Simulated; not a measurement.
# KCl: trial inputs

The task: vary one input for KCl at random, run each variation, and where one fails, undo its changes one group at a time.

Computed with an electronic-structure code (DFT PBE, scalar-relativistic, plane waves, PAW for the reference; the trials change it, as their inputs show, unless a step's input says otherwise).

13 further runs of the same task are left out: 1 that didn't finish, 12 set aside as unsound or not needed.

**1. Starting point**

Symmetry: Pm-3m, No. 221, cubic system. Conventional cell: a = 3.839 Å, b = 3.839 Å, c = 3.839 Å, α = 90.00°, β = 90.00°, γ = 90.00°. K (site symmetry m-3m) is surrounded by 8 Cl at 3.32 Å. Cl (site symmetry m-3m) has 8 K at 3.32 Å as nearest neighbours.

As a file:

```
K Cl
1.0
     3.83920    0.00000    0.00000
     0.00000    3.83920    0.00000
     0.00000    0.00000    3.83920
K Cl
1 1
Direct
  0.00000 0.00000 0.00000
  0.50000 0.50000 0.50000
```

The structure comes from the Materials Project (structure only); it is used as listed.

**2. The reference input**

The input, input.yaml:

```yaml
crystal:
  lattice:
    - [3.839196, 0.0, 0.0]
    - [0.0, 3.839196, 0.0]
    - [0.0, 0.0, 3.839196]
  atoms:
    - { symbol: K, position: [0.0, 0.0, 0.0] }
    - { symbol: Cl, position: [0.5, 0.5, 0.5] }
basis:
  ecutwfc: 420
kpoints:
  mp_grid: { grid: [4, 4, 4] }
hamiltonian:
  xc: pbe
scf:
  occupations: { method: gaussian, width: 0.1 }
output:
  forces: true
  stress: true
  eigenvalues: true
```

It was run beforehand and gave: -1310.5340 eV/atom at zero smearing, pressure -0.03 GPa, largest force 0.000 eV/Å, gap on the mesh 4.80 eV, in 6 SCF cycles and 4.2 s.

Settings here are deliberately varied, not converged. Energies are extrapolated to zero smearing. Many trials also carry a cap on SCF cycles, which stays when other changes are undone.

**3. Trial 1**

Changes to input.yaml since step 2:

```diff
@@ -10,4 +10,5 @@
   ecutwfc: 420
+  ecutrho_ratio: 5
 kpoints:
-  mp_grid: { grid: [4, 4, 4] }
+  mp_grid: { grid: [1, 1, 1] }
 hamiltonian:
@@ -16,2 +17,4 @@
   occupations: { method: gaussian, width: 0.1 }
+  mixing: { algorithm: broyden, ndim: 4 }
+  max_iter: 100
 output:
@@ -20 +23,3 @@
   eigenvalues: true
+magnetization:
+  spin_polarized: true
```

Launch:

```sh
dft run input.yaml --threads 1 --pin off --max-ram 1331MiB --backend cpu --events-out ev --progress --plain --runs-dir out
```

The program printed (excerpt; [...] marks lines left out):

```text
Warning: RAYON_NUM_THREADS=1 ignored (pool sized by the plan → 1); use --threads N
[...]
Pseudopotentials: kind: paw
Pseudopotential: K, paw, valence charge 9, recommended cutoff 420 eV (normal), K.paw
Pseudopotential: Cl, paw, valence charge 7, recommended cutoff 420 eV (normal), Cl.paw
Functional definition: PBE
[...]
Crystal: 2 atoms, lattice volume = 56.588 Å³
Basis set: ecut = 420 eV, 1141 PW (Γ), exchange–correlation on 60×60×60 points (8 copies of the dense FFT grid, shifted against one another)
Bands: 12, of which v1, the nominal top of the filled ones, is band 8 counted from 1 (7 counted from 0)
Symmetry: 48 space group operations
Space group: Pm-3m (ITA 221), of the structure as read, at distance tolerance 3.8e-5 Å
k-points: 1
[...]
SCF iter   1: F=—  HF=-2617.682520 eV  |F-HF|=—  |Δ(HF+E_count)|=         —  Δρ=2.06e-2 (↑2.06e-2 ↓2.06e-2)  dr2=1.18e0  dr2_m=0.00e0  M=0.000 μB ∫|m|=0.000 μB  β_m=0.30  ethr=3.10e-3  ⟨swp⟩=6.0  Hψ=69  notcnv=0
[...]
SCF iter   9: F=-2617.338763 eV  HF=-2617.338763 eV  |F-HF|=2.09e-9  |Δ(HF+E_count)|=   2.64e-9  Δρ=1.61e-6 (↑1.61e-6 ↓1.61e-6)  dr2=1.35e-9  dr2_m=0.00e0  M=0.000 μB ∫|m|=0.000 μB  ethr=2.30e-11  ⟨swp⟩=1.0  Hψ=36  notcnv=0
[...]
this state was not tested for a lower state beside it, because the mixer in use, unlike msr1, does not test its closes by its own steps (another_mixer; see scf.mixing.algorithm and scf.lower_state_search)
SCF converged after 9 iterations
an eigenvalue changed by more than its tolerance at an iteration that met the thresholds in force, so the SCF went on 1 time: the last check found none over its tolerance
Magnetization: 0.0000 μB (8.0000 up, 8.0000 down)
Absolute magnetization: 0.0000 μB (∫|ρ↑−ρ↓|)
Spin contamination: 0.0000 ħ² per cell (⟨S²⟩ above its minimum at these occupations)
Per-site moments (μB) at R_I (Å): [(0.0, 1.3714970222693856), (0.0, 1.3714970222693856)]
Free energy (F): -2617.338763 eV
[...]
E sigma→0 (E₀):  -2617.338763 eV
Fermi energy:    5.101911 eV
[...]
--- Forces (eV/Å), atoms counted from 1 ---
  atom   1  K     -0.00000000    -0.00000000     0.00000000
  atom   2  Cl     0.00000000     0.00000000    -0.00000000
[...]
--- Stress (GPa, compression-positive) ---
       17.917628      -0.000000       0.000000
       -0.000000      17.917628       0.000000
        0.000000       0.000000      17.917628
  P = ⅓ Tr σ = 17.9176 GPa (179.176 kbar)
--- Band table (eV) ---
  k-point 0 ↑: bands = ["-25.9832", "-9.3879", "-9.3879", "-9.3879", "-9.2453", "2.9394", "2.9394", "2.9394", "7.2619", "8.8586", "8.8586", "12.6668"]
[...]
```

Run time: 3.3 s. Hardware: 1 thread of an x86-64 CPU, shared host; peak memory 0.28 GiB.

The run converges in 9 SCF iterations on 1 irreducible k-points: energy 1.86 eV per atom above the reference, pressure 17.92 GPa, gap between the k-points 4.32 eV, cell moment 0.00 μB. It warns that no starting moments were given; that the state wasn't tested for a lower one.

**4. Trial 2**

The input, input.yaml:

```yaml
crystal:
  lattice:
    - [3.839196, 0.0, 0.0]
    - [0.0, 3.839196, 0.0]
    - [0.0, 0.0, 3.839196]
  atoms:
    - { symbol: K, position: [0.0, 0.0, 0.0] }
    - { symbol: Cl, position: [0.5, 0.5, 0.5] }
  symmetry: { detect: true }
basis:
  ecutwfc: 390
kpoints:
  mp_grid: { kspacing: 0.54 }
hamiltonian:
  xc: pbe
scf:
  occupations: { method: gaussian, width: 0.044 }
  max_iter: 30
  convergence: { dr2_threshold: "1e-10 eV" }
output:
  forces: true
  stress: false
  eigenvalues: true
```

Launch:

```sh
dft run input.yaml --threads 1 --pin off --max-ram 1331MiB --backend cpu --events-out ev --progress --plain --runs-dir out
```

The program printed (excerpt; [...] marks lines left out):

```text
Warning: basis.ecutwfc = 390 eV is below the records' recommended 420 eV, and the density's cutoff is lower with it unless basis.ecutrho_ratio is high enough to keep the records' density cutoff: compare with a run at a higher cutoff
Warning: RAYON_NUM_THREADS=1 ignored (pool sized by the plan → 1); use --threads N
[...]
Pseudopotentials: kind: paw
Pseudopotential: K, paw, valence charge 9, recommended cutoff 420 eV (normal), K.paw
Pseudopotential: Cl, paw, valence charge 7, recommended cutoff 420 eV (normal), Cl.paw
Functional definition: PBE
[...]
Crystal: 2 atoms, lattice volume = 56.588 Å³
Basis set: ecut = 390 eV, 1021 PW (Γ), exchange–correlation on 50×50×50 points (8 copies of the dense FFT grid, shifted against one another)
Bands: 12, of which v1, the nominal top of the filled ones, is band 8 counted from 1 (7 counted from 0)
Symmetry: 48 space group operations
Space group: Pm-3m (ITA 221), of the structure as read, at distance tolerance 3.8e-5 Å
k-points: 10 of 64
[...]
SCF iter   1: F=—  HF=-2621.068272 eV  |F-HF|=—  |Δ(HF+E_count)|=         —  Δρ=2.36e-4  dr2=3.08e-5  ethr=1.77e-3  ⟨swp⟩=6.1  Hψ=758  notcnv=0
[...]
SCF iter   9: F=-2621.067837 eV  HF=-2621.067837 eV  |F-HF|=3.64e-12  |Δ(HF+E_count)|=  4.30e-10  Δρ=7.22e-8  dr2=4.27e-12  ethr=1.00e-12  ⟨swp⟩=3.0  Hψ=459  notcnv=0
[...]
SCF converged after 9 iterations
Free energy (F): -2621.067837 eV
[...]
E sigma→0 (E₀):  -2621.067837 eV
Fermi energy:    4.536111 eV
[...]
--- Forces (eV/Å), atoms counted from 1 ---
  atom   1  K     -0.00000000     0.00000000    -0.00000000
  atom   2  Cl     0.00000000     0.00000000    -0.00000000
[...]
--- Band table (eV; the first three rows and the last of 10) ---
  k-point 0: bands = ["-25.9226", "-10.4277", "-9.3096", "-9.3096", "-9.3096", "1.9353", "1.9353", "1.9353", "6.9337", "8.6959", "8.6959", "12.6908"]
[...]
```

It took 4 s on 1 thread of an x86-64 CPU, shared host; peak memory 0.28 GiB.

The run converges in 9 SCF iterations on 10 irreducible k-points: energy 0.06 meV per atom above the reference, gap between the k-points 4.80 eV. It warns that the cutoff lies under the recommended one.

**5. Trial 3**

The input, input.yaml:

```yaml
crystal:
  lattice:
    - [3.839196, 0.0, 0.0]
    - [0.0, 3.839196, 0.0]
    - [0.0, 0.0, 3.839196]
  atoms:
    - { symbol: K, position: [0.194, 0.041, 0.735] }
    - { symbol: Cl, position: [0.694, 0.541, 1.235] }
basis:
  ecutwfc: "24 Ha"
kpoints:
  mp_grid: { kspacing: 0.69 }
hamiltonian:
  xc: pbe
scf:
  occupations: { method: explicit }
  max_iter: 93
output:
  forces: true
  stress: true
  eigenvalues: true
nspin: 2
```

Launch:

```sh
dft run input.yaml --threads 1 --pin off --max-ram 1331MiB --backend cpu --events-out ev --progress --plain --runs-dir out
```

The program printed:

```text
Error: YAML parse error: error: line 22 column 1: unknown field `nspin`, expected one of crystal, accuracy, basis, kpoints, hamiltonian, magnetization, projection, total_charge, correlation, batch, efield, external_charges, scf, relax, neb, saddle, md, ramp, phonons, dielectric, real_time, elastic, magnetic_configurations, gw, evaluate, workflow, output, checkpoint, execution
  --> <input>:22:1
   |
20 |   stress: true
21 |   eigenvalues: true
22 | nspin: 2
   | ^ unknown field `nspin`, expected one of crystal, accuracy, basis, kpoints, hamiltonian, magnetization, projection, total_charge, correlation, batch, efield, external_charges, scf, relax, neb, saddle, md, ramp, phonons, dielectric, real_time, elastic, magnetic_configurations, gw, evaluate, workflow, output, checkpoint, execution
```

Wall time 0.05 s (1 thread, shared host); peak memory 0.05 GiB.

The program refuses the input.

**6. Trial 3, without the unknown key**

Changes to input.yaml since step 5:

```diff
@@ -21,2 +21 @@
   eigenvalues: true
-nspin: 2
```

Launch:

```sh
dft run input.yaml --threads 1 --pin off --max-ram 1331MiB --backend cpu --events-out ev --progress --plain --runs-dir out
```

The program printed:

```text
Error: invalid value for `scf.occupations.values`: required for method: explicit
```

Run time: 0.05 s. Hardware: 1 thread, shared host; peak memory 0.05 GiB.

The program refuses the input.

**7. Trial 3, with the occupations set back**

Changes to input.yaml since step 6:

```diff
@@ -15,3 +15,3 @@
 scf:
-  occupations: { method: explicit }
+  occupations: { method: gaussian, width: 0.1 }
   max_iter: 93
```

Launch:

```sh
dft run input.yaml --threads 1 --pin off --max-ram 1331MiB --backend cpu --events-out ev --progress --plain --runs-dir out
```

The program printed:

```text
Warning: RAYON_NUM_THREADS=1 ignored (pool sized by the plan → 1); use --threads N
Engine: dft, x86_64-unknown-linux-gnu
Pseudopotentials: kind: paw
Pseudopotential: K, paw, valence charge 9, recommended cutoff 420 eV (normal), K.paw
Pseudopotential: Cl, paw, valence charge 7, recommended cutoff 420 eV (normal), Cl.paw
Functional definition: PBE
  parameter kappa = 0.804
  parameter beta = 0.06672455060314922
  exchange = pbe_x(kappa = kappa, mu = beta*pi^2/3)
  correlation = pbe_c(beta = beta)
Crystal: 2 atoms, lattice volume = 56.588 Å³
Basis set: ecut = 653.073269903712 eV, 2103 PW (Γ), exchange–correlation on 64×64×64 points (8 copies of the dense FFT grid, shifted against one another)
Bands: 12, of which v1, the nominal top of the filled ones, is band 8 counted from 1 (7 counted from 0)
Symmetry: 48 space group operations
Space group: Pm-3m (ITA 221), of the structure as read, at distance tolerance 3.8e-5 Å
k-points: 4 of 27
Non-local potential: K, projectors of the file, l = 0: 3, l = 1: 2, l = 2: 2
Non-local potential: Cl, projectors of the file, l = 0: 2, l = 1: 2, l = 2: 2
PAW form: soft (Blöchl's): semilocal exchange-correlation on the pseudo side does not see the compensation charge
PAW one-centre angular grid: K, 110 points (default); XC on 64 Gauss nodes
PAW one-centre angular grid: Cl, 110 points (default); XC on 64 Gauss nodes
Initial density: superposition of atomic densities (neutral atoms: chi_scale 0, normalization atom), corrected by the library's trained network
Initial wavefunctions: pseudopotential atomic-orbital guess
Functional: x = pbe(κ = 0.804, μ = 0.2195149727645171), c = pbe(β = 0.06672455060314922)
SCF iter   1: F=—  HF=-2621.053524 eV  |F-HF|=—  |Δ(HF+E_count)|=         —  Δρ=2.01e-4  dr2=2.11e-5  ethr=1.77e-3  ⟨swp⟩=6.0  Hψ=293  notcnv=0
preconditioner: auto → none  [insulator: Δε(μ)=4.878 eV  Ē_g=15.285 eV  σ=0.100 eV  W_gap=1.00  n_scr=6 (ndim 8)  ℏωp=18.5 eV  f_vac=0.009  D(μ)=0.00/eV (n_scr^D=0)  ε∞_Penn≈2.5]
SCF iter   2: F=—  HF=-2621.053451 eV  |F-HF|=—  |Δ(HF+E_count)|=   7.25e-5  Δρ=2.11e-4  dr2=2.88e-5  ethr=1.32e-7  ⟨swp⟩=3.0  Hψ=122  notcnv=0
SCF iter   3: F=—  HF=-2621.053446 eV  |F-HF|=—  |Δ(HF+E_count)|=   5.41e-6  Δρ=1.07e-4  dr2=5.89e-6  ethr=1.32e-7  ⟨swp⟩=2.0  Hψ=59  notcnv=0
SCF iter   4: F=—  HF=-2621.053448 eV  |F-HF|=—  |Δ(HF+E_count)|=   2.31e-6  Δρ=2.21e-5  dr2=2.92e-7  ethr=3.68e-8  ⟨swp⟩=2.0  Hψ=76  notcnv=0
SCF iter   5: F=—  HF=-2621.053448 eV  |F-HF|=—  |Δ(HF+E_count)|=   5.32e-8  Δρ=1.48e-5  dr2=1.74e-7  ethr=1.83e-9  ⟨swp⟩=2.0  Hψ=74  notcnv=0
SCF iter   6: F=-2621.053448 eV  HF=-2621.053448 eV  |F-HF|=2.36e-8  |Δ(HF+E_count)|=   3.83e-8  Δρ=6.41e-6  dr2=3.25e-8  ethr=6.25e-10  ⟨swp⟩=2.5  Hψ=162  notcnv=0
SCF 1 converged in 6 iterations: F = -2621.053448 eV  dr2 = 3.25e-8
SCF converged after 6 iterations
Free energy (F): -2621.053448 eV
Harris-Foulkes:  -2621.053448 eV  (|F-HF|=2.36e-8)
Internal energy: -2621.053448 eV  (E = F + TS)
E sigma→0 (E₀):  -2621.053448 eV
Fermi energy:    4.500445 eV
--- Per-component energies (eV) ---
  E_band       = -120.434270
  E_kinetic    = 415.807678
  E_local      = -761.229043  (includes V_loc(G=0)·N_el)
  E_nonlocal   = 40.991095
  E_hartree    = 248.848561
  E_xc         = -243.138454
  E_vxc        = -287.994810  (∫ρ·V_xc dr)
  E_paw        = -1441.121851  (= ΣΔE_a)
  E_vpaw       = -25.702789  (= ΣTr[D̂ρ^β])
  E_aug_tail   = 0.000011  (compensation charges beyond the density's cutoff)
  E_ewald      = -881.211446
  E_smearing   = -0.000000  (= −TS)
  E_closure    = -0.000000  (closes the sum)
  Σ components = -2621.053448   (vs F -2621.053448, Δ=0.00e0)
--- Forces (eV/Å), atoms counted from 1 ---
  atom   1  K      0.00000000     0.00000000    -0.00000000
  atom   2  Cl    -0.00000000    -0.00000000    -0.00000000
  max |Σ_I F_I| component: 2.50e-25 eV/Å
--- Stress (GPa, compression-positive) ---
        0.077254       0.000000       0.000000
       -0.000000       0.077254       0.000000
        0.000000       0.000000       0.077254
  P = ⅓ Tr σ = 0.0773 GPa (0.773 kbar)
--- Band table (eV) ---
  k-point 0: bands = ["-25.9280", "-10.4118", "-9.3146", "-9.3146", "-9.3146", "1.9489", "1.9489", "1.9489", "6.9381", "8.6977", "8.6977", "12.6884"]
  k-point 1: bands = ["-25.9138", "-10.5480", "-9.2920", "-9.2920", "-9.2000", "0.7161", "1.9438", "1.9438", "8.8266", "9.5275", "10.2137", "12.5207"]
  k-point 2: bands = ["-25.9004", "-10.3654", "-9.4799", "-9.2970", "-9.2734", "0.9570", "1.1592", "2.0577", "8.9181", "9.6105", "11.3778", "11.5798"]
  k-point 3: bands = ["-25.8875", "-10.1894", "-9.4453", "-9.4453", "-9.3729", "1.1045", "1.1045", "1.1481", "10.1297", "10.6594", "10.6594", "11.0666"]
```

Run time: 3.9 s. Hardware: 1 thread of an x86-64 CPU, shared host; peak memory 0.3 GiB.

The run converges in 6 SCF iterations on 4 irreducible k-points: energy 7.26 meV per atom above the reference, pressure 0.08 GPa, gap between the k-points 4.88 eV.

**8. Trial 4**

Changes to input.yaml since step 2:

```diff
@@ -11,3 +11,3 @@
 kpoints:
-  mp_grid: { grid: [4, 4, 4] }
+  mp_grid: { grid: [1, 1, 1], shift: [0.5, 0.5, 0] }
 hamiltonian:
@@ -15,3 +15,3 @@
 scf:
-  occupations: { method: gaussian, width: 0.1 }
+  occupations: { method: cold, width: 0.0032 }
 output:
```

Launch:

```sh
dft run input.yaml --threads 1 --pin off --max-ram 1331MiB --backend cpu --events-out ev --progress --plain --runs-dir out
```

The program printed (excerpt; [...] marks lines left out):

```text
Warning: RAYON_NUM_THREADS=1 ignored (pool sized by the plan → 1); use --threads N
[...]
Pseudopotentials: kind: paw
Pseudopotential: K, paw, valence charge 9, recommended cutoff 420 eV (normal), K.paw
Pseudopotential: Cl, paw, valence charge 7, recommended cutoff 420 eV (normal), Cl.paw
Functional definition: PBE
[...]
Crystal: 2 atoms, lattice volume = 56.588 Å³
Basis set: ecut = 420 eV, 1141 PW (Γ), exchange–correlation on 54×54×54 points (8 copies of the dense FFT grid, shifted against one another)
Bands: 12, of which v1, the nominal top of the filled ones, is band 8 counted from 1 (7 counted from 0)
Symmetry: 16 space group operations
k-points: 1
[...]
SCF iter   1: F=—  HF=-2621.217332 eV  |F-HF|=—  |Δ(HF+E_count)|=         —  Δρ=1.77e-2  dr2=1.06e-1  ethr=1.77e-3  ⟨swp⟩=5.0  Hψ=69  notcnv=0
[...]
Free energy (F): -2621.248641 eV
[...]
E sigma→0 (E₀):  -2621.248641 eV
Fermi energy:    5.401220 eV
Step filling:    the computed levels leave a gap of 6.0136 eV = 1879.2 smearing widths at the electron count; against every level under it full and every level over it empty, smearing changes F+E_penalty+E_count by +0.00e0 meV and its σ→0 estimate by +0.00e0 meV
[...]
--- Forces (eV/Å), atoms counted from 1 ---
  atom   1  K     -0.00000000     0.00000000     0.00000000
  atom   2  Cl     0.00000000     0.00000000     0.00000000
[...]
--- Stress (GPa, compression-positive) ---
       -5.916505       0.000000       0.000000
        0.000000      -5.916505       0.000000
        0.000000       0.000000      15.492511
  P = ⅓ Tr σ = 1.2198 GPa (12.198 kbar)
--- Band table (eV) ---
  k-point 0: bands = ["-26.0001", "-9.9718", "-9.6439", "-9.6439", "-9.3573", "1.0360", "1.0360", "2.3922", "8.4057", "9.5359", "10.9987", "10.9987"]
```

Wall time 2.7 s (1 thread of an x86-64 CPU, shared host); peak memory 0.28 GiB.

The run converges in 7 SCF iterations on 1 irreducible k-points: energy 90.3 meV per atom below the reference, pressure 1.22 GPa, gap between the k-points 6.01 eV.

(Continued in part 2 of 2.)
